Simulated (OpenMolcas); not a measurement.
# Cr²⁺ among point charges: CASSCF levels and susceptibility

How does a field of 6 point charges split the states of Cr²⁺, and what χT follows?

Program: OpenMolcas 26.06. Level of theory: state-averaged CASSCF, spin-orbit coupling by RASSI with atomic mean-field integrals. These are calculated values, not measurements, unless marked.

1 further run of the same task is left out (it didn't finish).

### 1 Starting point

```
Species                           : Cr²⁺ (chromium, Z = 24, 22 electrons)
Basis                             : ANO-RCC-VTZP [6s5p3d2f1g], 59 functions
Scalar Hamiltonian                : DKH2, point nucleus
Inactive shells                   : 1s 2s 2p 3s 3p
Active space                      : 4 electrons in 5 orbitals (3d)
Some configurations of this space : 3d⁴
Orbitals                          : optimised for each spin and parity, averaged over all roots
```

Outer shells as boxes (Hund's rule):

3d4
```
3d [↑ ][↑ ][↑ ][↑ ][  ]
```

The ion sits among 6 point charges of -2 e arranged as a trigonal prism (D3h), 1.99 Å from the ion, with a polar angle of 57.0° against the regular 49.1°. The active orbitals were held to one l.

Each step is its own input file, run in one work folder so that later steps find the files of earlier ones. Labels, J, g values, rates, χT and fits are worked out afterwards by a script from the matrices that RASSI stores.

### 2 Basis and integrals

Contents of a.inp:

```
&GATEWAY
Coord
1

Cr 0.0 0.0 0.0
Basis=ANO-RCC-VTZP
Group=NoSym
NoMove
AngMom=0.0 0.0 0.0
AMFI
XField
6 Angstrom 0
1.668122 0.000000 1.085113 -2.000000
-0.834061 1.444636 1.085113 -2.000000
-0.834061 -1.444636 1.085113 -2.000000
1.668122 0.000000 -1.085113 -2.000000
-0.834061 1.444636 -1.085113 -2.000000
-0.834061 -1.444636 -1.085113 -2.000000
&SEWARD
```

Run with:

```sh
$ OMP_NUM_THREADS=1 MOLCAS_MEM=1689 MOLCAS_PROJECT=a pymolcas a.inp > a.log
```

What it wrote:

```text
Basis set label: CR.ANO-RCC...6S5P3D2F1G.

      Electronic valence basis set:
      ------------------
      Associated Effective Charge  24.000000 au
      Associated Actual Charge     24.000000 au
      Nuclear Model: Point charge

      Shell  nPrim  nBasis  Cartesian Spherical Contaminant
         s      21       6        X
         p      15       5        X
         d      10       3                 X
         f       6       2                 X
         g       4       1                 X
                  Relativistic Douglas-Kroll-Hess integrals:
                    - DKH order of Hamiltonian: 2
                    - DKH order of Properties : 0
                  Atomic mean-field integrals
```

### 3 CASSCF: quintets, 5 roots

Contents of a.inp:

```
&RASSCF
FileOrb=start.orb
Symmetry=1
Spin=5
nActEl=4 0 0
Inactive=9
Ras2=5
CIRoot=5 5 1
SDav=5
CIMx=300
Iter=120 100
PrWF=0.3
OrbListing=Nothing
MaxOrb=0
SupSym
1
15 10 11 12 13 14 27 28 29 30 31 32 33 34 35 36
>>> COPY $Project.JobIph JOB001
```

Run with:

```sh
$ OMP_NUM_THREADS=1 MOLCAS_MEM=1689 MOLCAS_PROJECT=a pymolcas a.inp > a.log
```

start.orb holds the contracted functions of the basis, ordered by shell, or the orbitals of the step before.

What it wrote:

```text
Wave function specifications:
      -----------------------------

      Number of closed shell electrons          18
      Number of electrons in active shells       4
      Max number of holes in RAS1 space          0
      Max nr of electrons in RAS3 space          0
      Number of inactive orbitals                9
      Number of active orbitals                  5
      Number of secondary orbitals              45
      Spin quantum number                      2.0
      State symmetry                             1
Orbital specifications:
      -----------------------

      Symmetry species                           1
                                                 a
      Frozen orbitals                            0
      Inactive orbitals                          9
      Active orbitals                            5
      RAS1 orbitals                              0
      RAS2 orbitals                              5
      RAS3 orbitals                              0
      Secondary orbitals                        45
      Deleted orbitals                           0
      Number of basis functions                 59
      Number of CSFs                             5
      Number of root(s) required                 5
      Iter CI   SX   CI       RASSCF       Energy    max ROT     max BLB   max BLB  Level Ln srch  Step   QN
          iter iter root      energy       change     param      element    value   shift minimum  type update
 Nr of preliminary CI iterations:   1
      Total energies have been shifted. Add                -1000.00 au
        1   1   14    0   -55.19099376    0.00E+00   1.72E-01*   7  21 1 -1.71E-01*  0.00   0.00    SX    NO
        2   1   16    0   -55.23395735   -4.30E-02*  1.92E-01*   9  23 1  1.76E-01*  0.00   0.00    SX    NO
        3   1   14    0   -55.22703444    6.92E-03* -1.68E-01*   9  23 1 -1.44E-01*  0.00   0.00    SX    NO
        4   1   16    0   -55.24233421   -1.53E-02*  1.47E-01*   9  23 1  1.32E-01*  0.00   0.00    SX    NO
        5   1   14    0   -55.23651356    5.82E-03*  4.52E-02    9  23 1 -1.20E-01*  0.00   0.47    LS   YES
        6   1   14    0   -55.25586900   -1.94E-02* -6.30E-02    9  23 1 -4.05E-02*  0.00   1.71    SX   YES
        7   1   14    0   -55.25905237   -3.18E-03* -1.76E-02    9  23 1  3.18E-02*  0.00   0.66    QN   YES
        8   1   12    0   -55.26018064   -1.13E-03* -3.09E-03   12  29 1  1.70E-03*  0.00   0.96    QN   YES
        9   1   10    0   -55.26018867   -8.03E-06*  2.47E-04   12  34 1 -5.32E-04*  0.00   1.09    QN   YES
       10   1    8    0   -55.26018897   -3.03E-07*  4.04E-05    7  21 1  5.75E-05   0.00   0.95    QN   YES
       11   1    7    0   -55.26018898   -4.81E-09   1.15E-05    6  16 1  5.97E-06   0.00   0.96    QN   YES
      Convergence after 11 iterations
       12   1    7    0   -55.26018898   -9.85E-11   1.15E-05    9  23 1 -1.65E-06   0.00   0.96    QN   YES
      Natural orbitals and occupation numbers for root  1
      sym 1:   0.000000   1.000000   1.000000   1.000000   1.000000
      Natural orbitals and occupation numbers for root  2
      sym 1:   1.000000   1.000000   1.000000   1.000000   0.000000
      Natural orbitals and occupation numbers for root  3
      sym 1:   1.000000   1.000000   1.000000   0.000000   1.000000
::    RASSCF root number  1 Total energy:  -1055.26591055
::    RASSCF root number  2 Total energy:  -1055.26591055
::    RASSCF root number  3 Total energy:  -1055.26441308
::    RASSCF root number  4 Total energy:  -1055.26441308
::    RASSCF root number  5 Total energy:  -1055.24029763
```

### 4 CASSCF: triplets, 45 roots

Contents of a.inp:

```
&RASSCF
FileOrb=start.orb
Symmetry=1
Spin=3
nActEl=4 0 0
Inactive=9
Ras2=5
CIRoot=45 45 1
SDav=45
CIMx=300
Iter=120 100
PrWF=0.3
OrbListing=Nothing
MaxOrb=0
SupSym
1
15 10 11 12 13 14 27 28 29 30 31 32 33 34 35 36
>>> COPY $Project.JobIph JOB002
```

What it wrote:

```text
Wave function specifications:
      -----------------------------

      Number of closed shell electrons          18
      Number of electrons in active shells       4
      Max number of holes in RAS1 space          0
      Max nr of electrons in RAS3 space          0
      Number of inactive orbitals                9
      Number of active orbitals                  5
      Number of secondary orbitals              45
      Spin quantum number                      1.0
      State symmetry                             1
Orbital specifications:
      -----------------------

      Symmetry species                           1
                                                 a
      Frozen orbitals                            0
      Inactive orbitals                          9
      Active orbitals                            5
      RAS1 orbitals                              0
      RAS2 orbitals                              5
      RAS3 orbitals                              0
      Secondary orbitals                        45
      Deleted orbitals                           0
      Number of basis functions                 59
      Number of CSFs                            45
      Number of root(s) required                45
      Iter CI   SX   CI       RASSCF       Energy    max ROT     max BLB   max BLB  Level Ln srch  Step   QN
          iter iter root      energy       change     param      element    value   shift minimum  type update
 Nr of preliminary CI iterations:   1
      Total energies have been shifted. Add                -1000.00 au
        1   1    8    0   -55.12231986    0.00E+00  -4.86E-02   13  30 1 -1.66E-02*  0.00   0.00    SX    NO
        2   1   14    0   -55.12269704   -3.77E-04*  4.41E-02    7  23 1 -3.11E-02*  0.00   0.00    SX    NO
        3   1   14    0   -55.12277588   -7.88E-05*  4.61E-02    7  23 1  3.00E-02*  0.00   0.00    SX    NO
        4   1   14    0   -55.12253072    2.45E-04* -4.71E-02    7  23 1 -3.23E-02*  0.00   0.00    SX    NO
        5   1   14    0   -55.12259711   -6.64E-05* -4.21E-02    7  23 1  3.32E-02*  0.00   0.50    SX   YES
        6   1   14    0   -55.12312589   -5.29E-04*  3.35E-02    7  23 1 -2.50E-02*  0.00   0.56    SX   YES
        7   1   14    0   -55.12350111   -3.75E-04*  2.71E-02    7  23 1  2.06E-02*  0.00   0.56    SX   YES
        8   1   14    0   -55.12362111   -1.20E-04*  2.39E-02    7  23 1 -1.74E-02*  0.00   0.53    SX   YES
        9   1   14    0   -55.12374316   -1.22E-04*  2.10E-02    7  23 1  1.54E-02*  0.00   0.54    SX   YES
       10   1   14    0   -55.12379064   -4.75E-05*  1.91E-02    7  23 1 -1.37E-02*  0.00   0.52    SX   YES
        ...
       44   1   13    0   -55.12402766    3.03E-08*  5.15E-03    7  23 1 -5.03E-03*  0.00   0.50    SX   YES
       45   1   12    0   -55.12405797   -3.03E-05*  1.46E-03    7  23 1  2.04E-03*  0.00   0.71    QN   YES
       46   1    6    0   -55.12406372   -5.74E-06* -1.67E-05   12  29 1  8.52E-06   0.00   0.99    QN   YES
       47   1    4    0   -55.12406372   -2.27E-10  -1.38E-06   12  34 1 -1.86E-06   0.00   0.97    QN   YES
      Convergence after 47 iterations
       48   1    4    0   -55.12406372   -4.77E-12  -1.38E-06    6  17 1 -3.31E-07   0.00   0.97    QN   YES
      Natural orbitals and occupation numbers for root  1
      sym 1:   0.129770   0.909970   0.909970   0.129770   1.920520
      Natural orbitals and occupation numbers for root  2
      sym 1:   0.579407   0.527113   1.786959   0.527114   0.579408
      Natural orbitals and occupation numbers for root  3
      sym 1:   0.579407   0.527113   1.786959   0.527113   0.579407
::    RASSCF root number  1 Total energy:  -1055.19776748
::    RASSCF root number  2 Total energy:  -1055.18909338
::    RASSCF root number  3 Total energy:  -1055.18909338
::    RASSCF root number  4 Total energy:  -1055.18794636
::    RASSCF root number  5 Total energy:  -1055.18794636
::    RASSCF root number  6 Total energy:  -1055.17573965
::    RASSCF root number  7 Total energy:  -1055.17573965
::    RASSCF root number  8 Total energy:  -1055.17517400
::    RASSCF root number  9 Total energy:  -1055.17517400
::    RASSCF root number 10 Total energy:  -1055.16630695
::    RASSCF root number 11 Total energy:  -1055.16630695
::    RASSCF root number 12 Total energy:  -1055.16486358
::    RASSCF root number 13 Total energy:  -1055.16398361
::    RASSCF root number 14 Total energy:  -1055.16398361
::    RASSCF root number 15 Total energy:  -1055.15878244
::    RASSCF root number 16 Total energy:  -1055.15878244
::    RASSCF root number 17 Total energy:  -1055.15648847
::    RASSCF root number 18 Total energy:  -1055.15648847
::    RASSCF root number 19 Total energy:  -1055.15486660
::    RASSCF root number 20 Total energy:  -1055.15486660
::    RASSCF root number 21 Total energy:  -1055.14933791
::    RASSCF root number 22 Total energy:  -1055.14933791
::    RASSCF root number 23 Total energy:  -1055.14878971
::    RASSCF root number 24 Total energy:  -1055.14271191
::    RASSCF root number 25 Total energy:  -1055.14271191
::    RASSCF root number 26 Total energy:  -1055.14151792
::    RASSCF root number 27 Total energy:  -1055.13620232
::    RASSCF root number 28 Total energy:  -1055.13620232
::    RASSCF root number 29 Total energy:  -1055.13587461
::    RASSCF root number 30 Total energy:  -1055.13587461
```

### 5 Reference wave functions, singlets, 50 roots

Contents of a.inp:

```
&RASSCF
FileOrb=start.orb
Symmetry=1
Spin=1
nActEl=4 0 0
Inactive=9
Ras2=5
CIRoot=50 50 1
SDav=50
CIMx=300
Iter=120 100
PrWF=0.3
OrbListing=Nothing
MaxOrb=0
SupSym
1
15 10 11 12 13 14 27 28 29 30 31 32 33 34 35 36
>>> COPY $Project.JobIph JOB003
```

What it wrote:

```text
Wave function specifications:
      -----------------------------

      Number of closed shell electrons          18
      Number of electrons in active shells       4
      Max number of holes in RAS1 space          0
      Max nr of electrons in RAS3 space          0
      Number of inactive orbitals                9
      Number of active orbitals                  5
      Number of secondary orbitals              45
      Spin quantum number                      0.0
      State symmetry                             1
Orbital specifications:
      -----------------------

      Symmetry species                           1
                                                 a
      Frozen orbitals                            0
      Inactive orbitals                          9
      Active orbitals                            5
      RAS1 orbitals                              0
      RAS2 orbitals                              5
      RAS3 orbitals                              0
      Secondary orbitals                        45
      Deleted orbitals                           0
      Number of basis functions                 59
      Number of CSFs                            50
      Number of root(s) required                50
      Iter CI   SX   CI       RASSCF       Energy    max ROT     max BLB   max BLB  Level Ln srch  Step   QN
          iter iter root      energy       change     param      element    value   shift minimum  type update
 Nr of preliminary CI iterations:   1
      Total energies have been shifted. Add                -1000.00 au
        1   1    9    0   -55.05688357    0.00E+00  -1.61E-02   13  30 1 -6.07E-03*  0.00   0.00    SX    NO
        2   1   14    0   -55.05701171   -1.28E-04* -1.53E-02    7  23 1 -1.55E-02*  0.00   0.00    SX    NO
        3   1   14    0   -55.05700743    4.28E-06* -1.61E-02    7  23 1  1.50E-02*  0.00   0.00    SX    NO
        4   1   14    0   -55.05696256    4.49E-05* -1.66E-02    7  23 1 -1.62E-02*  0.00   0.00    SX    NO
        5   1   14    0   -55.05695122    1.13E-05* -1.15E-02    7  23 1  1.68E-02*  0.00   0.49    SX   YES
        6   1   13    0   -55.05728008   -3.29E-04*  3.08E-03    7  23 1 -5.92E-03*  0.00   0.73    QN   YES
        7   1   10    0   -55.05733170   -5.16E-05* -1.90E-04    8  22 1 -1.95E-04*  0.00   1.05    QN   YES
        8   1    7    0   -55.05733180   -1.02E-07*  9.96E-06   12  34 1 -9.61E-06   0.00   0.98    QN   YES
        9   1    5    0   -55.05733180   -2.42E-10   1.66E-06    7  23 1  3.13E-06   0.00   0.90    QN   YES
      Convergence after  9 iterations
       10   1    5    0   -55.05733180   -1.05E-11   1.66E-06    6  16 1  2.61E-07   0.00   0.90    QN   YES
      Natural orbitals and occupation numbers for root  1
      sym 1:   0.037556   0.037556   1.935731   0.994578   0.994578
      Natural orbitals and occupation numbers for root  2
      sym 1:   0.037556   0.037556   1.935731   0.994578   0.994578
      Natural orbitals and occupation numbers for root  3
      sym 1:   0.241230   0.241230   1.855133   0.831203   0.831203
::    RASSCF root number  1 Total energy:  -1055.15405872
::    RASSCF root number  2 Total energy:  -1055.15405872
::    RASSCF root number  3 Total energy:  -1055.14835714
::    RASSCF root number  4 Total energy:  -1055.14100414
::    RASSCF root number  5 Total energy:  -1055.14100414
::    RASSCF root number  6 Total energy:  -1055.14069808
::    RASSCF root number  7 Total energy:  -1055.14069808
::    RASSCF root number  8 Total energy:  -1055.13298971
::    RASSCF root number  9 Total energy:  -1055.13298971
::    RASSCF root number 10 Total energy:  -1055.13175092
::    RASSCF root number 11 Total energy:  -1055.13175092
::    RASSCF root number 12 Total energy:  -1055.12179454
::    RASSCF root number 13 Total energy:  -1055.12179454
::    RASSCF root number 14 Total energy:  -1055.11631532
::    RASSCF root number 15 Total energy:  -1055.11380556
::    RASSCF root number 16 Total energy:  -1055.11380556
::    RASSCF root number 17 Total energy:  -1055.11316775
::    RASSCF root number 18 Total energy:  -1055.11316774
::    RASSCF root number 19 Total energy:  -1055.10545104
::    RASSCF root number 20 Total energy:  -1055.10545104
::    RASSCF root number 21 Total energy:  -1055.10344922
::    RASSCF root number 22 Total energy:  -1055.10344922
::    RASSCF root number 23 Total energy:  -1055.10000761
::    RASSCF root number 24 Total energy:  -1055.10000761
::    RASSCF root number 25 Total energy:  -1055.08981236
::    RASSCF root number 26 Total energy:  -1055.08152804
::    RASSCF root number 27 Total energy:  -1055.08152804
::    RASSCF root number 28 Total energy:  -1055.06896616
::    RASSCF root number 29 Total energy:  -1055.06479151
::    RASSCF root number 30 Total energy:  -1055.05802851
```

[end of part 1 of 2]

Time and hardware: the OpenMolcas run behind this took 37 s (wall time) on one thread of Arm Neoverse V1. The host was shared, so the time is rough.
